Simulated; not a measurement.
**H2Br+ (singlet): one geometry, many settings at distance Br1–H2 = 2.629 Å**

Aim: run H2Br+ (singlet) at one geometry under a spread of methods and options, and see what each costs and gives.

Program: an electronic-structure code, Gaussian basis. Level of theory: the settings change from run to run. These are calculated values, not measurements.

24 further runs of the same task are left out: 21 that didn't finish, 3 set aside as unsound or not needed. Runs told in other sessions of the task aren't counted.

### 1 The system

The geometry derives from a PBE0/def2-TZVP stationary point (not a proven minimum). One bond is set to the value named and the two fragments are kept rigid. No spin-orbit coupling is included. The filled d shell of Br may be among the frozen orbitals whatever the setting's name suggests.

3 atoms, charge 1, spin multiplicity 1.

Atoms are counted from 1 here; the program's logs count them from 0.

Bond lengths: Br1–H3 1.447 Å.

### 2 MRCISD+Q(6,3)/6-31G

File in.yaml:

```yaml
crystal:
  periodic: [false, false, false]
  atoms:
    - {symbol: Br, position_ang: [0.000000, -0.034668, 0.010507]}
    - {symbol: H, position_ang: [0.000000, 1.782556, -1.889318]}
    - {symbol: H, position_ang: [0.000000, 0.965707, 1.056354]}
basis:
  gaussian: {orbitals: 6-31G}
total_charge: 1
correlation: {method: fic_mrcisd_q, electrons: valence, active_space: {window: {electrons: 6, orbitals: 3}}}
```

Launch:

```sh
dft run in.yaml --threads 1 --pin off --events-out ev --progress --plain --max-ram 2393MiB
```

Standard output:

```text
Functional definition: HF
  name "HF"
  cite "Fock, Z. Phys. 61, 126 (1930) doi:10.1007/BF01340294"
  parent pbe
  exchange = exact_x
  correlation = 0
326 factors; integrals over basis functions are off by at most 7.6e-4 eV
mean field evaluation 1: about -70004.3720 eV, gradient 2.2e1 eV
mean field evaluation 2: about -70004.3751 eV, gradient 2.2e1 eV
mean field evaluation 4: about -70006.6760 eV, gradient 1.9e0 eV
mean field evaluation 8: about -70006.6978 eV, gradient 7.0e-5 eV
mean field -70006.69775262 eV, -2572.6986901649 hartree, gradient 3.8e-6 eV, S^2 0.000000; 0 other end points of the search recorded, 0 dependent functions left out; unrestricted orbitals would lower it
reference -70006.69775262 eV, -2572.6986901649 hartree; 18, 18 occupied and 15, 15 virtual orbitals, 326 factors
state -70006.69775262 eV, -2572.6986901649 hartree
contracted CI cycle   1: correlation 0.00000000 eV, 0.0000000000 hartree, residual 4.03e1 eV
contracted CI cycle   2: correlation -5.12908543 eV, -0.1884904131 hartree, residual 4.67e0 eV
contracted CI cycle   3: correlation -5.41708706 eV, -0.1990742775 hartree, residual 2.11e0 eV
contracted CI cycle   4: correlation -5.47340314 eV, -0.2011438552 hartree, residual 7.76e-1 eV
contracted CI cycle   5: correlation -5.48033880 eV, -0.2013987362 hartree, residual 2.56e-1 eV
contracted CI cycle   6: correlation -5.48107971 eV, -0.2014259640 hartree, residual 8.96e-2 eV
contracted CI cycle   7: correlation -5.48116265 eV, -0.2014290121 hartree, residual 2.32e-2 eV
contracted CI cycle   8: correlation -5.48116805 eV, -0.2014292107 hartree, residual 5.97e-3 eV
contracted CI cycle   9: correlation -5.48116841 eV, -0.2014292237 hartree, residual 1.78e-3 eV
contracted CI cycle  10: correlation -5.48116845 eV, -0.2014292253 hartree, residual 6.55e-4 eV
state -70006.69775262 eV, -2572.6986901649 hartree; corrected -70012.71649467 eV, -2572.9198748554 hartree
WARN: 3 active orbitals are nearly empty or full. The corrections depend on them more than the energy does, and are more stable in an active space without them
Total energy: -70012.71649467 eV, -2572.9198748554 hartree
```

It took 0.6 s on 1 thread of AMD EPYC 9B14, shared host.

From the report: 1 determinant; active occupations 2.00, 2.00, 2.00. The report marks this result as in doubt.

### 3 CCSDT(Q) on RHF/cc-pVDZ

File in.yaml:

```yaml
crystal:
  periodic: [false, false, false]
  atoms:
    - {symbol: Br, position_ang: [0.000000, -0.034668, 0.010507]}
    - {symbol: H, position_ang: [0.000000, 1.782556, -1.889318]}
    - {symbol: H, position_ang: [0.000000, 0.965707, 1.056354]}
basis:
  gaussian: {orbitals: cc-pVDZ}
total_charge: 1
magnetization: {spin_polarized: false}
correlation: {method: ccsdt_q, electrons: outside_noble_gas, diis_vectors: 4}
accuracy: high
scf: {lower_state_search: off}
```

Same command.

Standard output:

```text
Functional definition: HF
  name "HF"
  cite "Fock, Z. Phys. 61, 126 (1930) doi:10.1007/BF01340294"
  parent pbe
  exchange = exact_x
  correlation = 0
these checks for a lower state are left out or cut short: stability, starts, cluster_reference, orbital_swaps, neighbouring_geometries, increment
673 factors; integrals over basis functions are off by at most 4.9e-9 eV
mean field evaluation 1: about -70014.0397 eV, gradient 2.1e1 eV
mean field evaluation 2: about -70014.0500 eV, gradient 2.1e1 eV
mean field evaluation 4: about -70016.2536 eV, gradient 1.9e0 eV
mean field evaluation 8: about -70016.2780 eV, gradient 7.4e-2 eV
mean field evaluation 16: about -70016.2781 eV, gradient 2.8e-8 eV
mean field -70016.27806677 eV, -2573.0507602159 hartree, gradient 2.8e-8 eV, S^2 0.000000; 0 other end points of the search recorded, 0 dependent functions left out
14 core orbitals not correlated: weight in the atoms' cores, before any rotation towards them, 1.000 or more for the frozen orbitals, at most 0.000 for the correlated occupied ones
reference -70016.27806677 eV, -2573.0507602159 hartree; 4, 4 occupied and 19, 19 virtual orbitals, 673 factors
second order -3.93192564 eV of doubles, -0.00000000 eV of singles
cycle   1  -4.23708858 eV  change   -3.1e-1 eV  update   1.2e-1
cycle   2  -4.50011900 eV  change   -2.6e-1 eV  update   7.7e-2
cycle   3  -4.92485301 eV  change   -4.2e-1 eV  update   6.1e-2
cycle   4  -4.84764332 eV  change    7.7e-2 eV  update   1.5e-2
cycle   5  -4.86312196 eV  change   -1.5e-2 eV  update   7.8e-3
cycle   6  -4.86979805 eV  change   -6.7e-3 eV  update   2.4e-3
cycle   7  -4.86607822 eV  change    3.7e-3 eV  update   1.0e-3
cycle   8  -4.86769288 eV  change   -1.6e-3 eV  update   5.5e-4
cycle   9  -4.86734010 eV  change    3.5e-4 eV  update   3.4e-4
cycle  10  -4.86770047 eV  change   -3.6e-4 eV  update   1.7e-4
cycle  11  -4.86787807 eV  change   -1.8e-4 eV  update   5.5e-5
cycle  12  -4.86786579 eV  change    1.2e-5 eV  update   2.4e-5
cycle  13  -4.86787249 eV  change   -6.7e-6 eV  update   9.8e-6
cycle  14  -4.86787861 eV  change   -6.1e-6 eV  update   4.7e-6
cycle  15  -4.86787708 eV  change    1.5e-6 eV  update   2.6e-6
cycle  16  -4.86788020 eV  change   -3.1e-6 eV  update   1.4e-6
cycle  17  -4.86788175 eV  change   -1.6e-6 eV  update   7.7e-7
cycle  18  -4.86788242 eV  change   -6.7e-7 eV  update   3.3e-7
cycle  19  -4.86788261 eV  change   -1.9e-7 eV  update   1.7e-7
cycle  20  -4.86788292 eV  change   -3.1e-7 eV  update   1.0e-7
cycle  21  -4.86788287 eV  change    4.6e-8 eV  update   6.1e-8
cycle  22  -4.86788266 eV  change    2.1e-7 eV  update   6.7e-8
cycle  23  -4.86788255 eV  change    1.1e-7 eV  update   2.8e-8
cycle  24  -4.86788253 eV  change    2.2e-8 eV  update   9.4e-9
cycle  25  -4.86788253 eV  change   -1.8e-9 eV  update   3.9e-9
cycle  26  -4.86788253 eV  change   -3.0e-9 eV  update   2.2e-9
cycle  27  -4.86788253 eV  change  -5.4e-11 eV  update  8.2e-10
perturbative correction -0.01407151 eV, -0.0005171184 hartree
Total energy: -70021.16002081 eV, -2573.2301687179 hartree
Checks for a lower state left out: stability, starts, cluster_reference, orbital_swaps, neighbouring_geometries, increment
```

Wall time 1.4 s (1 thread of AMD EPYC 9B14, shared host).

From the report: correlation -4.8820 eV; T1 0.066; largest double amplitude 0.38.

### 4 HF/6-31G

File in.yaml:

```yaml
crystal:
  periodic: [false, false, false]
  atoms:
    - {symbol: Br, position_ang: [0.000000, -0.034668, 0.010507]}
    - {symbol: H, position_ang: [0.000000, 1.782556, -1.889318]}
    - {symbol: H, position_ang: [0.000000, 0.965707, 1.056354]}
basis:
  gaussian: {orbitals: 6-31G}
total_charge: 1
magnetization: {spin_polarized: false}
hamiltonian: {xc: hf}
output: {orbitals: {seedname: orbitals}}
```

Same command.

Standard output:

```text
Functional definition: HF
  name "HF"
  cite "Fock, Z. Phys. 61, 126 (1930) doi:10.1007/BF01340294"
  parent pbe
  exchange = exact_x
  correlation = 0
326 factors; integrals over basis functions are off by at most 7.6e-4 eV
mean field evaluation 1: about -70004.3720 eV, gradient 2.2e1 eV
mean field evaluation 2: about -70004.3751 eV, gradient 2.2e1 eV
mean field evaluation 4: about -70006.6760 eV, gradient 1.9e0 eV
mean field evaluation 8: about -70006.6978 eV, gradient 7.0e-5 eV
mean field -70006.69775262 eV, -2572.6986901649 hartree, gradient 1.9e-5 eV, S^2 0.000000; 0 other end points of the search recorded, 0 dependent functions left out
reference -70006.69775262 eV, -2572.6986901649 hartree; 18, 18 occupied and 15, 15 virtual orbitals, 326 factors
Total energy: -70006.69775262 eV, -2572.6986901649 hartree
```

Wall time 0.21 s (1 thread of AMD EPYC 9B14, shared host).

### 5 NEVPT2(4,3)/6-31G

in.yaml, as its differences from that of step 4:

```diff
@@ -9,4 +9,3 @@
 total_charge: 1
-magnetization: {spin_polarized: false}
-hamiltonian: {xc: hf}
-output: {orbitals: {seedname: orbitals}}
+correlation: {method: sc_nevpt2, electrons: all, active_space: {window: {electrons: 4, orbitals: 3}, states: [{multiplicity: 1, weights: [0.5, 1]}]}}
+scf: {lower_state_search: light}
```

Launched as before.

Standard output:

```text
Functional definition: HF
  name "HF"
  cite "Fock, Z. Phys. 61, 126 (1930) doi:10.1007/BF01340294"
  parent pbe
  exchange = exact_x
  correlation = 0
511 factors; integrals over basis functions are off by at most 7.0e-8 eV
mean field evaluation 1: about -70004.3719 eV, gradient 2.2e1 eV
mean field evaluation 2: about -70004.3757 eV, gradient 2.2e1 eV
mean field evaluation 4: about -70006.6766 eV, gradient 1.9e0 eV
mean field evaluation 8: about -70006.6978 eV, gradient 7.6e-2 eV
mean field -70006.69785544 eV, -2572.6986939434 hartree, gradient 1.5e-6 eV, S^2 0.000000; 0 other end points of the search recorded, 0 dependent functions left out; unrestricted orbitals would lower it
reference -70006.69785544 eV, -2572.6986939434 hartree; 18, 18 occupied and 15, 15 virtual orbitals, 511 factors
state -70008.02654840 eV, -2572.7475225088 hartree
state -70007.10320307 eV, -2572.7135901941 hartree
state -70008.02654840 eV, -2572.7475225088 hartree; corrected -70014.20902778 eV, -2572.9747244355 hartree
state -70007.10320307 eV, -2572.7135901941 hartree; corrected -70013.17265330 eV, -2572.9366383758 hartree
Total energy: -70013.51811146 eV, -2572.9493337290 hartree
```

Run time: 0.45 s. Hardware: 1 thread of AMD EPYC 9B14, shared host.

From the report: 5 determinants; active occupations (of the averaged states) 1.80, 1.33, 0.87.

### 6 CASSCF(6,4)/def2-SVP

File in.yaml:

```yaml
crystal:
  periodic: [false, false, false]
  atoms:
    - {symbol: Br, position_ang: [0.000000, -0.034668, 0.010507]}
    - {symbol: H, position_ang: [0.000000, 1.782556, -1.889318]}
    - {symbol: H, position_ang: [0.000000, 0.965707, 1.056354]}
basis:
  gaussian: {orbitals: def2-SVP}
total_charge: 1
correlation: {active_space: {window: {electrons: 6, orbitals: 4}, states: [{multiplicity: 1, weights: [0.5, 1]}], root: 1}}
```

The command is unchanged.

Standard output:

```text
Functional definition: HF
  name "HF"
  cite "Fock, Z. Phys. 61, 126 (1930) doi:10.1007/BF01340294"
  parent pbe
  exchange = exact_x
  correlation = 0
652 factors; integrals over basis functions are off by at most 1.6e-7 eV
mean field evaluation 1: about -70006.3027 eV, gradient 2.3e1 eV
mean field evaluation 2: about -70006.3077 eV, gradient 2.3e1 eV
mean field evaluation 4: about -70008.5136 eV, gradient 2.3e0 eV
mean field evaluation 8: about -70008.5444 eV, gradient 6.3e-5 eV
mean field -70008.54435424 eV, -2572.7665515228 hartree, gradient 1.8e-6 eV, S^2 0.000000; 0 other end points of the search recorded, 0 dependent functions left out
reference -70008.54435424 eV, -2572.7665515228 hartree; 18, 18 occupied and 24, 24 virtual orbitals, 652 factors
state -70009.80706501 eV, -2572.8129552876 hartree
state -70008.84720342 eV, -2572.7776810246 hartree
Total energy: -70008.84720342 eV, -2572.7776810246 hartree
```

It took 0.66 s on 1 thread of AMD EPYC 9B14, shared host.

From the report: 16 determinants; active occupations (of the averaged states) 2.00, 1.80, 1.33, 0.87.

### 7 BCCD(T) on RHF/aug-cc-pVDZ

File in.yaml:

```yaml
crystal:
  periodic: [false, false, false]
  atoms:
    - {symbol: Br, position_ang: [0.000000, -0.034668, 0.010507]}
    - {symbol: H, position_ang: [0.000000, 1.782556, -1.889318]}
    - {symbol: H, position_ang: [0.000000, 0.965707, 1.056354]}
basis:
  gaussian: {orbitals: aug-cc-pVDZ}
total_charge: 1
magnetization: {spin_polarized: false}
correlation: {method: bccd_t, electrons: outside_noble_gas}
scf: {lower_state_search: light}
output: {forces: true}
```

Launched as before.

Standard output:

```text
Functional definition: HF
  name "HF"
  cite "Fock, Z. Phys. 61, 126 (1930) doi:10.1007/BF01340294"
  parent pbe
  exchange = exact_x
  correlation = 0
561 factors; integrals over basis functions are off by at most 1.1e-3 eV
mean field evaluation 1: about -70014.1586 eV, gradient 2.2e1 eV
mean field evaluation 2: about -70014.1584 eV, gradient 2.2e1 eV
mean field evaluation 4: about -70016.3831 eV, gradient 1.9e0 eV
mean field evaluation 8: about -70016.4131 eV, gradient 7.0e-5 eV
mean field evaluation 16: about -70016.4131 eV, gradient 9.8e-2 eV
mean field -70016.41311712 eV, -2573.0557232249 hartree, gradient 1.8e-6 eV, S^2 0.000000; 0 other end points of the search recorded, 0 dependent functions left out; unrestricted orbitals would lower it
14 core orbitals not correlated: weight in the atoms' cores, before any rotation towards them, 1.000 or more for the frozen orbitals, at most 0.000 for the correlated occupied ones
reference -70016.41311712 eV, -2573.0557232249 hartree; 4, 4 occupied and 36, 36 virtual orbitals, 561 factors
second order -4.11260860 eV of doubles, -0.00000000 eV of singles
cycle   1  -4.42837540 eV  change   -3.2e-1 eV  update   1.1e-1
cycle   2  -4.64044854 eV  change   -2.1e-1 eV  update   6.5e-2
cycle   3  -4.83406011 eV  change   -1.9e-1 eV  update   4.5e-2
cycle   4  -4.81892312 eV  change    1.5e-2 eV  update   1.0e-2
cycle   5  -4.82823431 eV  change   -9.3e-3 eV  update   4.3e-3
cycle   6  -4.82840990 eV  change   -1.8e-4 eV  update   1.2e-3
cycle   7  -4.82770614 eV  change    7.0e-4 eV  update   5.5e-4
cycle   8  -4.82764283 eV  change    6.3e-5 eV  update   2.4e-4
cycle   9  -4.82777809 eV  change   -1.4e-4 eV  update   1.1e-4
cycle  10  -4.82772724 eV  change    5.1e-5 eV  update   2.7e-5
cycle  11  -4.82772890 eV  change   -1.7e-6 eV  update   7.7e-6
cycle  12  -4.82773210 eV  change   -3.2e-6 eV  update   2.9e-6
cycle  13  -4.82773513 eV  change   -3.0e-6 eV  update   1.1e-6
perturbative correction -0.19857648 eV, -0.0072975511 hartree
the calculation of the forces begins
Total energy: -70021.43942873 eV, -2573.2404367696 hartree
Atom 0 at     0.000000    -0.034668     0.010507 Å, force     0.000000     1.120311    -1.439064 eV/Å
Atom 1 at     0.000000     1.782556    -1.889318 Å, force     0.000000    -1.269747     1.382116 eV/Å
Atom 2 at     0.000000     0.965707     1.056354 Å, force     0.000000     0.149436     0.056948 eV/Å
Dipole moment:    -0.000000     0.592817    -0.244035 e Å
```

It took 1.5 s on 1 thread of AMD EPYC 9B14, shared host.

From the report: correlation -5.0263 eV; largest double amplitude 0.30.

### 8 BCCD(T) on UHF/6-31G*

File in.yaml:

```yaml
crystal:
  periodic: [false, false, false]
  atoms:
    - {symbol: Br, position_ang: [0.000000, -0.034668, 0.010507]}
    - {symbol: H, position_ang: [0.000000, 1.782556, -1.889318]}
    - {symbol: H, position_ang: [0.000000, 0.965707, 1.056354]}
basis:
  gaussian: {orbitals: "6-31G*"}
total_charge: 1
magnetization: {spin_polarized: true, initial_magnetization: 0}
correlation: {method: bccd_t, electrons: valence, diis_vectors: 4}
output: {forces: true}
```

Same command.

Standard output:

```text
Functional definition: HF
  name "HF"
  cite "Fock, Z. Phys. 61, 126 (1930) doi:10.1007/BF01340294"
  parent pbe
  exchange = exact_x
  correlation = 0
395 factors; integrals over basis functions are off by at most 6.5e-4 eV
mean field evaluation 1: about -70006.0832 eV, gradient 1.7e1 eV
mean field evaluation 2: about -70006.0937 eV, gradient 1.7e1 eV
mean field evaluation 4: about -70008.4079 eV, gradient 1.7e0 eV
mean field evaluation 8: about -70008.4409 eV, gradient 6.5e-2 eV
mean field evaluation 16: about -70009.4572 eV, gradient 1.8e-1 eV
mean field evaluation 32: about -70009.4568 eV, gradient 2.4e-6 eV
mean field evaluation 64: about -70008.9522 eV, gradient 3.9e-1 eV
mean field evaluation 96: about -70008.9953 eV, gradient 6.5e-1 eV
mean field evaluation 128: about -70009.4566 eV, gradient 3.0e-1 eV
mean field evaluation 160: about -70002.0564 eV, gradient 1.6e1 eV
mean field evaluation 192: about -69991.1365 eV, gradient 7.6e0 eV
mean field evaluation 224: about -70009.4568 eV, gradient 2.0e-2 eV
mean field evaluation 256: about -70007.5530 eV, gradient 4.3e0 eV
mean field evaluation 288: about -70008.9539 eV, gradient 2.7e-1 eV
mean field evaluation 320: about -70005.0037 eV, gradient 5.9e-1 eV
mean field evaluation 352: about -70008.9548 eV, gradient 2.2e-6 eV
mean field evaluation 384: about -70005.1996 eV, gradient 1.0e1 eV
mean field evaluation 416: about -70008.9547 eV, gradient 3.9e-2 eV
mean field -70009.45679641 eV, -2572.8000831538 hartree, gradient 2.8e-6 eV, S^2 0.827077; 16 other end points of the search recorded, 0 dependent functions left out
determinant -70009.45679641 eV, -2572.8000831538 hartree, with singles and doubles -70016.47553057 eV, -2573.0580168769 hartree
determinant -70008.95478738 eV, -2572.7816346624 hartree, with singles and doubles -70015.70648385 eV, -2573.0297549312 hartree
determinant -70006.12581662 eV, -2572.6776719046 hartree, with singles and doubles -70014.07229574 eV, -2572.9696996257 hartree
determinant -70002.19302983 eV, -2572.5331446556 hartree, with singles and doubles -70008.80327826 eV, -2572.7760668050 hartree
9 core orbitals not correlated: weight in the atoms' cores, before any rotation towards them, 1.000 or more for the frozen orbitals, at most 0.000 for the correlated occupied ones
reference -70009.45679641 eV, -2572.8000831538 hartree; 9, 9 occupied and 21, 21 virtual orbitals, 395 factors
second order -6.67329311 eV of doubles, -0.00000000 eV of singles
cycle   1  -7.05573515 eV  change   -3.7e-2 eV  update   3.7e-2
cycle   2  -7.05694834 eV  change   -1.2e-3 eV  update   1.7e-2
cycle   3  -7.06672608 eV  change   -9.8e-3 eV  update   1.5e-2
cycle   4  -7.09289124 eV  change   -2.6e-2 eV  update   1.3e-2
cycle   5  -7.30785048 eV  change   -2.1e-1 eV  update   1.2e-2
cycle   6  -7.33914795 eV  change   -3.1e-2 eV  update   2.2e-2
cycle   7  -7.45650651 eV  change   -1.2e-1 eV  update   2.6e-2
cycle   8  -7.01622176 eV  change    4.4e-1 eV  update   3.2e-2
cycle   9  -6.98557196 eV  change    3.1e-2 eV  update   1.8e-2
cycle  10  -7.26484162 eV  change   -2.8e-1 eV  update   2.1e-2
cycle  11  -7.22440829 eV  change    4.0e-2 eV  update   8.8e-3
cycle  12  -7.22951861 eV  change   -5.1e-3 eV  update   5.1e-3
cycle  13  -7.15287829 eV  change    7.7e-2 eV  update   4.8e-3
cycle  14  -7.18879804 eV  change   -3.6e-2 eV  update   1.9e-3
cycle  15  -7.16797564 eV  change    2.1e-2 eV  update   1.9e-3
cycle  16  -7.16637219 eV  change    1.6e-3 eV  update   4.1e-4
cycle  17  -7.16546169 eV  change    9.1e-4 eV  update   2.0e-4
cycle  18  -7.16564468 eV  change   -1.8e-4 eV  update   9.7e-5
cycle  19  -7.16586469 eV  change   -2.2e-4 eV  update   8.5e-5
cycle  20  -7.16603603 eV  change   -1.7e-4 eV  update   8.0e-5
cycle  21  -7.16612623 eV  change   -9.0e-5 eV  update   7.2e-5
cycle  22  -7.16617003 eV  change   -4.4e-5 eV  update   5.3e-5
cycle  23  -7.16611329 eV  change    5.7e-5 eV  update   2.9e-5
cycle  24  -7.16609509 eV  change    1.8e-5 eV  update   1.2e-5
cycle  25  -7.16608122 eV  change    1.4e-5 eV  update   5.1e-6
cycle  26  -7.16607614 eV  change    5.1e-6 eV  update   2.4e-6
cycle  27  -7.16607419 eV  change    2.0e-6 eV  update   9.3e-7
cycle  28  -7.16607438 eV  change   -1.9e-7 eV  update   5.0e-7
cycle  29  -7.16607534 eV  change   -9.6e-7 eV  update   3.5e-7
cycle  30  -7.16607539 eV  change   -5.7e-8 eV  update   3.0e-7
cycle  31  -7.16607577 eV  change   -3.7e-7 eV  update   2.1e-7
perturbative correction -0.21937792 eV, -0.0080619899 hartree
the calculation of the forces begins
Total energy: -70016.84225010 eV, -2573.0714935708 hartree
Atom 0 at     0.000000    -0.034668     0.010507 Å, force    -0.000000     0.937853    -1.376480 eV/Å
Atom 1 at     0.000000     1.782556    -1.889318 Å, force    -0.000000    -1.141440     1.229681 eV/Å
Atom 2 at     0.000000     0.965707     1.056354 Å, force     0.000000     0.203588     0.146798 eV/Å
Dipole moment:     0.000000     0.566806    -0.149885 e Å
```

It took 6 s on 1 thread of AMD EPYC 9B14, shared host.

From the report: ⟨S²⟩ of the determinant 0.827 (pure singlet: 0.00); correlation -7.3855 eV; largest double amplitude 0.33. 

[end of part 1 of 2]
